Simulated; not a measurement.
# V2Ga5 (P4/mbm): from the first guess to the electronic structure, part 2 of 4

Aim: bring V2Ga5 (P4/mbm) to zero pressure, then compute its bands, density of states and charges.

DFT r²SCAN, scalar-relativistic, plane waves, PAW (the target; the first runs use scalar-relativistic PBE). Earlier steps stand in the parts before.

## 3. First run at r²SCAN

File input.yaml:

```yaml
crystal:
  lattice:
    - [8.9738172459, 0.0, 0.0]
    - [0.0, 8.9738172459, 0.0]
    - [0.0, 0.0, 2.6882362417]
  atoms:
    - { symbol: V, position: [0.3204201009, 0.8204201009, 0.5] }
    - { symbol: V, position: [0.1795798991, 0.3204201009, 0.5] }
    - { symbol: V, position: [0.6795798991, 0.1795798991, 0.5] }
    - { symbol: V, position: [0.8204201009, 0.6795798991, 0.5] }
    - { symbol: Ga, position: [0.2930661415, 0.5618941642, 0.0] }
    - { symbol: Ga, position: [0.4381058358, 0.2930661415, 0.0] }
    - { symbol: Ga, position: [0.7069338585, 0.4381058358, 0.0] }
    - { symbol: Ga, position: [0.5618941642, 0.7069338585, 0.0] }
    - { symbol: Ga, position: [0.7930661415, 0.9381058358, 0.0] }
    - { symbol: Ga, position: [0.9381058358, 0.2069338585, 0.0] }
    - { symbol: Ga, position: [0.2069338585, 0.0618941642, 0.0] }
    - { symbol: Ga, position: [0.0618941642, 0.7930661415, 0.0] }
    - { symbol: Ga, position: [0.5, 0.0, 0.0] }
    - { symbol: Ga, position: [0.0, 0.5, 0.0] }
basis:
  ecutwfc: 500
  ecutrho_ratio: 4
kpoints:
  mp_grid: { grid: [4, 4, 12] }
hamiltonian:
  xc: r2scan
scf:
  occupations: { method: gaussian, width: 0.05 }
output:
  forces: true
  stress: true
  eigenvalues: true
relax:
  f_tol: 0.02
  max_steps: 40
  cell: { stress_tol: 0.2, fix: [volume] }
```

Command:

```bash
$ dft run input.yaml --threads 4 --pin off --max-ram 10240MiB --backend cpu --events-out ev --progress --plain --runs-dir out
```

Standard output:

```text
Warning: RAYON_NUM_THREADS=4 ignored (pool sized by the plan → 4); use --threads N
Engine: dft, aarch64-unknown-linux-gnu
Pseudopotentials: kind: paw
Pseudopotential: V, paw, valence charge 13, recommended cutoff 500 eV (meta_gga), V.paw
Pseudopotential: Ga, paw, valence charge 13, recommended cutoff 500 eV (meta_gga), Ga.paw
Functional definition: r2SCAN
  parameter k0 = 0.174
  parameter k1 = 0.065
  parameter a1 = 4.9479
  exchange = r2scan_x(k0 = k0, k1 = k1, a1 = a1)
  correlation = r2scan_c
Crystal: 14 atoms, lattice volume = 216.482 Å³
Basis set: ecut = 500 eV, 5437 PW (Γ), exchange–correlation on 288×288×80 points (64 copies of the dense FFT grid, shifted against one another)
Bands: 110, of which v1, the nominal top of the filled ones, is band 91 counted from 1 (90 counted from 0)
Symmetry: 16 space group operations
Space group: P4/mbm (ITA 127), of the structure as read, at distance tolerance 6.0e-5 Å
k-points: 42 of 192
Non-local potential: V, projectors of the file, l = 0: 3, l = 1: 2, l = 2: 3, l = 3: 1
Non-local potential: Ga, projectors of the file, l = 0: 2, l = 1: 2, l = 2: 3, l = 3: 1
PAW form: soft (Blöchl's): semilocal exchange-correlation on the pseudo side does not see the compensation charge
PAW frozen core: V, regenerated for the run's functional (the file was generated under x = pbe(κ = 0.804, μ = 0.2195149727645171), c = pbe(β = 0.06672455060314922))
PAW frozen core: Ga, regenerated for the run's functional (the file was generated under x = pbe(κ = 0.804, μ = 0.2195149727645171), c = pbe(β = 0.06672455060314922))
PAW one-centre angular grid: V, 590 points (default); XC on 160 Gauss nodes
PAW one-centre angular grid: Ga, 590 points (default); XC on 160 Gauss nodes
Initial density: superposition of atomic densities (neutral atoms: chi_scale 0, normalization atom), corrected by the library's trained network
Initial wavefunctions: pseudopotential atomic-orbital guess
Functional: x = r2scan, c = r2scan; τ floored in thin density (d = 2e-4 eV/Å³)
SCF iter   1: F=—  HF=-49574.520137 eV  |F-HF|=—  |Δ(HF+E_count)|=         —  Δρ=1.85e-2  dr2=9.20e-1  dr2_τ=8.59e-2  ethr=1.77e-3  ⟨swp⟩=5.9  Hψ=15479  notcnv=0  defer=27
preconditioner: auto → Kerker (q_TF=auto, 2.651 Å⁻¹)  [metal: Δε(μ)=0.029 eV  Ē_g=13.986 eV  σ=0.050 eV  W_gap=0.32  n_scr=62 (ndim 8)  ℏωp=30.9 eV  f_vac=0.000  D(μ)=6.01/eV (n_scr^D=36)]
SCF iter   2: F=—  HF=-49574.677814 eV  |F-HF|=—  |Δ(HF+E_count)|=   1.58e-1  Δρ=1.17e-2  dr2=3.14e-1  dr2_τ=2.23e-2  ethr=5.05e-4  ⟨swp⟩=2.9  Hψ=9549  notcnv=0  defer=422
SCF iter   3: F=—  HF=-49574.644935 eV  |F-HF|=—  |Δ(HF+E_count)|=   3.29e-2  Δρ=3.81e-3  dr2=1.49e-2  dr2_τ=7.78e-4  ethr=1.73e-4  ⟨swp⟩=2.1  Hψ=5269  notcnv=0  defer=422
SCF iter   4: F=—  HF=-49574.650256 eV  |F-HF|=—  |Δ(HF+E_count)|=   5.32e-3  Δρ=1.47e-3  dr2=3.30e-3  dr2_τ=1.79e-4  ethr=8.17e-6  ⟨swp⟩=3.0  Hψ=8011  notcnv=0  defer=422
SCF iter   5: F=—  HF=-49574.649236 eV  |F-HF|=—  |Δ(HF+E_count)|=   1.02e-3  Δρ=3.99e-4  dr2=2.71e-4  dr2_τ=4.85e-6  ethr=1.81e-6  ⟨swp⟩=2.0  Hψ=7350  notcnv=0  defer=422
SCF iter   6: F=—  HF=-49574.649469 eV  |F-HF|=—  |Δ(HF+E_count)|=   2.33e-4  Δρ=2.12e-4  dr2=1.34e-4  dr2_τ=4.75e-6  ethr=1.49e-7  ⟨swp⟩=2.0  Hψ=7351  notcnv=0  defer=422
SCF iter   7: F=—  HF=-49574.649512 eV  |F-HF|=—  |Δ(HF+E_count)|=   4.32e-5  Δρ=5.54e-5  dr2=8.52e-6  dr2_τ=1.23e-7  ethr=7.34e-8  ⟨swp⟩=2.0  Hψ=5250  notcnv=0  defer=422
SCF iter   8: F=—  HF=-49574.649574 eV  |F-HF|=—  |Δ(HF+E_count)|=   6.18e-5  Δρ=2.57e-5  dr2=1.43e-6  dr2_τ=1.53e-8  ethr=4.68e-9  ⟨swp⟩=2.0  Hψ=7772  notcnv=0  defer=422
SCF iter   9: F=—  HF=-49574.649574 eV  |F-HF|=—  |Δ(HF+E_count)|=   2.86e-7  Δρ=1.20e-5  dr2=6.14e-7  dr2_τ=5.64e-9  ethr=7.84e-10  ⟨swp⟩=2.0  Hψ=7327  notcnv=0  defer=422
SCF iter  10: F=-49574.649574 eV  HF=-49574.649574 eV  |F-HF|=3.50e-8  |Δ(HF+E_count)|=   1.48e-7  Δρ=4.36e-6  dr2=8.96e-8  dr2_τ=1.95e-9  ethr=5.49e-11  ⟨swp⟩=8.5  Hψ=23378  notcnv=0
SCF 1 converged in 10 iterations: F = -49574.649574 eV  dr2 = 8.96e-8
relax step   1: F+E_penalty+E_count = -49574.64957364 eV  Δ(F+E_penalty+E_count) = +0.000e0 eV  max|allowed force component| = 3.494e-2 eV/Å  Δτ_max = 0.0000 Å  P = -3.407 GPa  Ω = 216.482 Å³  fix = [volume]  reactions: volume -3.407 GPa  (10 SCF iters, dr2 threshold 1.00e-7 eV, accepted)
Initial density: handed on by an earlier stage of this run
Initial wavefunctions: those handed on with the density
iter 1 solved again at ethr=1.41e-6 eV; its pass at ethr=3.10e-3 eV (dr2=2.56e-3 eV) is discarded
SCF iter   1: F=—  HF=-49574.645335 eV  |F-HF|=—  |Δ(HF+E_count)|=         —  Δρ=9.50e-4  dr2=2.60e-3  dr2_τ=1.16e-2  ethr=1.41e-6  ⟨swp⟩=2.1  Hψ=18799  notcnv=0
preconditioner: auto → Kerker (q_TF=auto, 2.651 Å⁻¹)  [metal: Δε(μ)=0.024 eV  Ē_g=13.694 eV  σ=0.050 eV  W_gap=0.25  n_scr=62 (ndim 8)  ℏωp=30.9 eV  f_vac=0.001  D(μ)=6.80/eV (n_scr^D=38)]
SCF iter   2: F=—  HF=-49574.654582 eV  |F-HF|=—  |Δ(HF+E_count)|=   9.25e-3  Δρ=5.23e-4  dr2=8.27e-4  dr2_τ=2.09e-5  ethr=1.41e-6  ⟨swp⟩=2.0  Hψ=8445  notcnv=0
SCF iter   3: F=—  HF=-49574.654648 eV  |F-HF|=—  |Δ(HF+E_count)|=   6.63e-5  Δρ=3.49e-4  dr2=3.82e-4  dr2_τ=1.23e-5  ethr=4.55e-7  ⟨swp⟩=2.0  Hψ=5280  notcnv=0
SCF iter   4: F=—  HF=-49574.654609 eV  |F-HF|=—  |Δ(HF+E_count)|=   3.97e-5  Δρ=1.21e-4  dr2=8.79e-5  dr2_τ=2.03e-6  ethr=2.10e-7  ⟨swp⟩=2.0  Hψ=5213  notcnv=0
SCF iter   5: F=—  HF=-49574.654596 eV  |F-HF|=—  |Δ(HF+E_count)|=   1.26e-5  Δρ=7.20e-5  dr2=1.07e-5  dr2_τ=3.46e-7  ethr=4.83e-8  ⟨swp⟩=2.0  Hψ=5297  notcnv=0
SCF iter   6: F=-49574.654595 eV  HF=-49574.654596 eV  |F-HF|=7.44e-7  |Δ(HF+E_count)|=   6.07e-9  Δρ=1.52e-5  dr2=1.10e-6  dr2_τ=1.22e-8  ethr=7.69e-10  ⟨swp⟩=3.8  Hψ=19402  notcnv=0
SCF 2 converged in 6 iterations: F = -49574.654595 eV  dr2 = 1.10e-6
relax step   2: F+E_penalty+E_count = -49574.65459526 eV  Δ(F+E_penalty+E_count) = -5.022e-3 eV  max|allowed force component| = 7.976e-3 eV/Å  Δτ_max = 0.0054 Å  P = -3.288 GPa  Ω = 216.482 Å³  energy of the carried Pulay correction = +1.024e-16 eV  fix = [volume]  reactions: volume -3.288 GPa  (6 SCF iters, dr2 threshold 1.40e-6 eV, accepted)
Initial wavefunctions: pseudopotential atomic-orbital guess (no wavefunctions were taken with the density)
iter 1 solved again at ethr=2.66e-8 eV; its pass at ethr=3.10e-3 eV (dr2=4.84e-5 eV) is discarded
SCF iter   1: F=—  HF=-49574.654539 eV  |F-HF|=—  |Δ(HF+E_count)|=         —  Δρ=5.32e-5  dr2=1.25e-6  dr2_τ=1.03e-7  ethr=2.66e-8  ⟨swp⟩=4.0  Hψ=29263  notcnv=0
preconditioner: auto → Kerker (q_TF=auto, 2.651 Å⁻¹)  [metal: Δε(μ)=0.032 eV  Ē_g=13.692 eV  σ=0.050 eV  W_gap=0.34  n_scr=62 (ndim 8)  ℏωp=30.9 eV  f_vac=0.001  D(μ)=6.81/eV (n_scr^D=38)]
SCF iter   2: F=—  HF=-49574.654618 eV  |F-HF|=—  |Δ(HF+E_count)|=   7.88e-5  Δρ=2.76e-5  dr2=5.96e-7  dr2_τ=2.36e-7  ethr=6.84e-10  ⟨swp⟩=2.0  Hψ=7729  notcnv=0
SCF iter   3: F=—  HF=-49574.654629 eV  |F-HF|=—  |Δ(HF+E_count)|=   1.13e-5  Δρ=8.83e-6  dr2=2.61e-7  dr2_τ=1.68e-8  ethr=3.27e-10  ⟨swp⟩=2.0  Hψ=5665  notcnv=0
SCF iter   4: F=—  HF=-49574.654629 eV  |F-HF|=—  |Δ(HF+E_count)|=   2.16e-7  Δρ=7.89e-6  dr2=2.42e-8  dr2_τ=2.04e-8  ethr=1.44e-10  ⟨swp⟩=2.0  Hψ=5660  notcnv=0
SCF iter   5: F=—  HF=-49574.654630 eV  |F-HF|=—  |Δ(HF+E_count)|=   1.04e-6  Δρ=3.14e-6  dr2=2.89e-8  dr2_τ=1.21e-9  ethr=1.33e-11  ⟨swp⟩=2.0  Hψ=8274  notcnv=0
SCF iter   6: F=-49574.654630 eV  HF=-49574.654630 eV  |F-HF|=1.37e-9  |Δ(HF+E_count)|=   3.79e-9  Δρ=6.52e-7  dr2=6.15e-10  dr2_τ=4.85e-11  ethr=1.23e-12  ⟨swp⟩=3.1  Hψ=17291  notcnv=0
SCF 3 converged in 6 iterations: F = -49574.654630 eV  dr2 = 6.15e-10
relax step   3: F+E_penalty+E_count = -49574.65463029 eV  Δ(F+E_penalty+E_count) = -3.504e-5 eV  max|allowed force component| = 8.226e-3 eV/Å  Δτ_max = 0.0000 Å  P = -3.288 GPa  Ω = 216.482 Å³  fix = [volume]  reactions: volume -3.288 GPa  stress off target by 7.96e-2 GPa on what of the cell is left free  SCF on the basis re-selected at this cell (its energy is not comparable with the rows above)  (6 SCF iters)
basis re-selected at this cell: Δ(F+E_penalty+E_count) = -3.504e-5 eV, ΔP = +0.000 GPa vs the last step (what re-selecting the basis moved, of the pressure what is left beyond the Pulay correction that the steps carried, after the strain that the cell walked since its last selection, with what the two solves' SCF thresholds leave and, on support functions, any second-order correction that the steps lacked; it is no measure of the basis error at this ecutwfc). This SCF's stress stands 7.96e-2 GPa from its target on what of the cell is left free (relax.cell.stress_tol is 2.00e-1 GPa) and its largest allowed force component is 8.23e-3 eV/Å (relax.f_tol is 2.00e-2 eV/Å): within both
SCF converged after 6 iterations
Free energy (F): -49574.654630 eV
Harris-Foulkes:  -49574.654630 eV  (|F-HF|=1.37e-9)
Internal energy: -49574.646118 eV  (E = F + TS)
E sigma→0 (E₀):  -49574.650374 eV
Entropy (-TS):   -0.008513 eV (-0.608 meV/atom)
Fermi energy:    12.936358 eV
--- Per-component energies (eV) ---
  E_band       = -872.070046
  E_kinetic    = 2502.492022
  E_local      = -21038.068088  (includes V_loc(G=0)·N_el)
  E_nonlocal   = 4071.958399
  E_hartree    = 9945.208991
  E_xc         = -1136.526013
  E_vxc        = -1343.157041  (∫ρ·V_xc dr)
  E_paw        = -24506.722398  (= ΣΔE_a)
  E_vpaw       = -5037.932399  (= ΣTr[D̂ρ^β])
  E_aug_tail   = 0.000322  (compensation charges beyond the density's cutoff)
  E_vtau       = 82.218176  (kinetic-family band-sum trace: ∫τ·v_τ [+ j·A + Jᵃ·Aᵃ] dr)
  E_ewald      = -19405.395531
  E_core_change = -7.593822  (= ΣΔE_core)
  E_smearing   = -0.008513  (= −TS)
  E_closure    = -0.000000  (closes the sum)
  Σ components = -49574.654630   (vs F -49574.654630, Δ=0.00e0)
--- Forces (eV/Å), atoms counted from 1 ---
  atom   1  V     -0.00822580    -0.00822580     0.00000000
  atom   2  V      0.00822580    -0.00822580     0.00000000
  atom   3  V      0.00822580     0.00822580     0.00000000
  atom   4  V     -0.00822580     0.00822580     0.00000000
  atom   5  Ga    -0.00693886     0.00253735     0.00000000
  atom   6  Ga    -0.00253735    -0.00693886     0.00000000
  atom   7  Ga     0.00693886    -0.00253735     0.00000000
  atom   8  Ga     0.00253735     0.00693886     0.00000000
  atom   9  Ga    -0.00693886    -0.00253735     0.00000000
  atom  10  Ga    -0.00253735     0.00693886     0.00000000
  atom  11  Ga     0.00693886     0.00253735     0.00000000
  atom  12  Ga     0.00253735    -0.00693886     0.00000000
  atom  13  Ga     0.00000000     0.00000000     0.00000000
  atom  14  Ga    -0.00000000     0.00000000     0.00000000
  max |Σ_I F_I| component: 4.77e-18 eV/Å
--- Stress (GPa, compression-positive) ---
       -3.248043      -0.000000       0.000000
       -0.000000      -3.248043       0.000000
        0.000000       0.000000      -3.367388
  P = ⅓ Tr σ = -3.2878 GPa (-32.878 kbar)
--- Band table (eV; the first three rows and the last of 42) ---
  k-point 0: bands = ["-53.9990", "-53.9989", "-53.9989", "-53.9989", "-26.8021", "-26.8009", "-26.8009", "-26.7996", "-26.7309", "-26.7294", "-26.7284", "-26.7284", "-26.3700", "-26.3700", "-26.3700", "-26.3698", "-2.8241", "-2.7724", "-2.7505", "-2.7223", "-2.7223", "-2.7185", "-2.6926", "-2.6926", "-2.6731", "-2.6708", "-2.6292", "-2.6129", "-2.6005", "-2.5521", "-2.5044", "-2.4999", "-2.4999", "-2.4783", "-2.4643", "-2.4643", "-2.4019", "-2.4019", "-2.3883", "-2.3883", "-2.3807", "-2.3807", "-2.3599", "-2.3587", "-2.3396", "-2.3396", "-2.3376", "-2.3326", "-2.3302", "-2.3137", "-2.3082", "-2.2891", "-2.2830", "-2.2816", "-2.2816", "-2.2809", "-2.2732", "-2.2732", "-2.2573", "-2.2391", "-2.2267", "-2.2267", "-2.2228", "-2.2198", "-2.2198", "-2.1201", "1.0279", "2.6174", "3.1381", "3.1381", "3.1629", "4.7456", "4.7456", "4.8166", "6.1648", "7.5024", "8.8422", "8.8422", "9.1521", "10.2000", "10.2000", "10.2116", "10.4450", "10.6128", "10.6128", "10.9556", "11.3978", "11.5633", "11.7745", "11.7745", "13.0804", "13.4690", "13.6625", "13.6625", "14.3935", "14.3994", "14.4403", "14.4403", "14.4860", "14.5598", "14.5811", "14.5811", "15.0555", "15.0770", "15.5516", "15.5516", "17.2143", "17.9384", "17.9384", "18.4089"]
  k-point 1: bands = ["-53.9948", "-53.9947", "-53.9947", "-53.9947", "-26.7981", "-26.7970", "-26.7970", "-26.7958", "-26.7269", "-26.7254", "-26.7244", "-26.7244", "-26.4040", "-26.4040", "-26.4040", "-26.4039", "-2.8021", "-2.7502", "-2.7261", "-2.7094", "-2.6937", "-2.6937", "-2.6623", "-2.6623", "-2.6606", "-2.6436", "-2.6126", "-2.5832", "-2.5694", "-2.5409", "-2.4964", "-2.4925", "-2.4925", "-2.4770", "-2.4631", "-2.4631", "-2.4004", "-2.4004", "-2.3960", "-2.3960", "-2.3863", "-2.3863", "-2.3805", "-2.3577", "-2.3577", "-2.3572", "-2.3473", "-2.3411", "-2.3355", "-2.3286", "-2.3198", "-2.3043", "-2.2995", "-2.2995", "-2.2889", "-2.2889", "-2.2812", "-2.2784", "-2.2687", "-2.2525", "-2.2387", "-2.2387", "-2.2372", "-2.2333", "-2.2333", "-2.1191", "1.1859", "2.7575", "3.2907", "3.2907", "3.3000", "4.8818", "4.8818", "4.9547", "6.3256", "7.6267", "8.9894", "8.9894", "9.2868", "10.3128", "10.3128", "10.3160", "10.4636", "10.6786", "10.6786", "11.1115", "11.4915", "11.7037", "11.8831", "11.8831", "13.1166", "13.4985", "13.7143", "13.7143", "14.2012", "14.2613", "14.2613", "14.3035", "14.3870", "14.5457", "14.6047", "14.6047", "15.1199", "15.1360", "15.5981", "15.5981", "17.2476", "18.0735", "18.0735", "18.5663"]
  k-point 2: bands = ["-53.9834", "-53.9833", "-53.9833", "-53.9833", "-26.7872", "-26.7863", "-26.7863", "-26.7853", "-26.7158", "-26.7145", "-26.7137", "-26.7137", "-26.4966", "-26.4965", "-26.4965", "-26.4965", "-2.7507", "-2.7022", "-2.6923", "-2.6708", "-2.6311", "-2.6233", "-2.6233", "-2.5926", "-2.5879", "-2.5879", "-2.5424", "-2.5021", "-2.4972", "-2.4797", "-2.4725", "-2.4725", "-2.4723", "-2.4653", "-2.4650", "-2.4650", "-2.4392", "-2.4392", "-2.4336", "-2.4074", "-2.4074", "-2.3936", "-2.3928", "-2.3812", "-2.3812", "-2.3796", "-2.3772", "-2.3772", "-2.3544", "-2.3487", "-2.3487", "-2.3437", "-2.3264", "-2.3264", "-2.3201", "-2.3191", "-2.3019", "-2.2831", "-2.2761", "-2.2741", "-2.2722", "-2.2722", "-2.2721", "-2.2683", "-2.2683", "-2.1164", "1.6617", "3.1781", "3.7132", "3.7457", "3.7457", "5.2901", "5.2901", "5.3672", "6.7964", "7.9993", "9.3991", "9.3991", "9.6796", "10.4922", "10.5277", "10.5277", "10.5855", "10.9431", "10.9431", "11.5081", "11.7459", "12.0792", "12.1777", "12.1777", "13.1920", "13.4177", "13.6945", "13.7146", "13.7146", "13.9534", "13.9534", "14.1869", "14.2014", "14.5765", "14.7475", "14.7475", "15.2328", "15.3505", "15.7224", "15.7224", "17.1038", "18.1138", "18.3920", "18.4092"]
  k-point 41: bands = ["-53.9361", "-53.9361", "-53.9361", "-53.9361", "-26.8669", "-26.8669", "-26.8664", "-26.8664", "-26.7424", "-26.7424", "-26.7423", "-26.7423", "-26.6696", "-26.6696", "-26.6695", "-26.6695", "-2.6838", "-2.6838", "-2.6335", "-2.6335", "-2.6039", "-2.6039", "-2.5988", "-2.5988", "-2.5917", "-2.5917", "-2.5610", "-2.5610", "-2.5569", "-2.5569", "-2.5330", "-2.5330", "-2.5186", "-2.5186", "-2.5124", "-2.5124", "-2.4984", "-2.4984", "-2.4946", "-2.4946", "-2.4410", "-2.4410", "-2.4209", "-2.4209", "-2.3916", "-2.3916", "-2.3681", "-2.3681", "-2.3311", "-2.3311", "-2.3002", "-2.3002", "-2.2914", "-2.2914", "-2.2693", "-2.2693", "-2.2610", "-2.2610", "-2.2545", "-2.2545", "-2.1079", "-2.1079", "-2.0805", "-2.0805", "-2.0779", "-2.0779", "6.5615", "6.5615", "6.7657", "6.7657", "8.2922", "8.2922", "8.6272", "8.6272", "8.8131", "8.8131", "9.2520", "9.2520", "9.5132", "9.5132", "10.3579", "10.3579", "10.7605", "10.7605", "10.9366", "10.9366", "11.0528", "11.0528", "11.6846", "11.6846", "13.2647", "13.2647", "13.8907", "13.8907", "13.9598", "13.9598", "14.1755", "14.1755", "14.2349", "14.2349", "14.4904", "14.4904", "14.5422", "14.5422", "15.2463", "15.2463", "16.0975", "16.0975", "16.2970", "16.2970"]
--- Relaxed structure (2 steps of the walk, 2 accepted, 1 SCFs on fresh bases) ---
  F+E_penalty+E_count = -49574.65463029 eV   max|allowed force component| = 8.226e-3 eV/Å   (the final SCF, on the basis selected at the relaxed cell)
  cell:  # Å, volume = 216.4820 Å³
    - [8.99333267121476, 1.4391754862076962e-34, 0.0]
    - [1.4391754862076962e-34, 8.99333267121476, 0.0]
    - [0.0, 0.0, 2.6765820186260356]
  atoms:
    - { symbol: V, position: [0.3208456977008613, 0.8208456977008612, 0.49999999999999994] }
    - { symbol: V, position: [0.17915430229913865, 0.3208456977008613, 0.49999999999999994] }
    - { symbol: V, position: [0.6791543022991388, 0.17915430229913865, 0.49999999999999994] }
    - { symbol: V, position: [0.8208456977008612, 0.6791543022991388, 0.49999999999999994] }
    - { symbol: Ga, position: [0.2925816249790893, 0.5620666745169385, 0.0] }
    - { symbol: Ga, position: [0.43793332548306146, 0.2925816249790893, 0.0] }
    - { symbol: Ga, position: [0.7074183750209107, 0.43793332548306146, 0.0] }
    - { symbol: Ga, position: [0.5620666745169385, 0.7074183750209107, 0.0] }
    - { symbol: Ga, position: [0.7925816249790892, 0.9379333254830612, 0.0] }
    - { symbol: Ga, position: [0.9379333254830612, 0.20741837502091073, 0.0] }
    - { symbol: Ga, position: [0.20741837502091073, 0.06206667451693852, 0.0] }
    - { symbol: Ga, position: [0.06206667451693852, 0.7925816249790892, 0.0] }
    - { symbol: Ga, position: [0.49999999999999994, 2.0711724395085088e-20, 0.0] }
    - { symbol: Ga, position: [-1.725977032923772e-20, 0.49999999999999994, 0.0] }
```

Wall time 2.1 min (4 threads of Arm Neoverse V2, shared host); peak memory 2 GiB.

The steps of the relaxation:

```csv
step,energy from step 1 (meV/atom),largest force component (eV/Å),pressure (GPa),volume (Å³/atom)
1,0.0,0.035,-3.41,15.463
2,-0.4,0.008,-3.29,15.463
3,-0.4,0.008,-3.29,15.463
```

Step 1 is the start. Step 3 repeats the geometry before it on a plane-wave basis chosen anew for the final cell, which leaves the energy as it was.

Result: volume 15.463 Å³/atom, pressure -3.29 GPa, metallic.

[end of part 2 of 4]
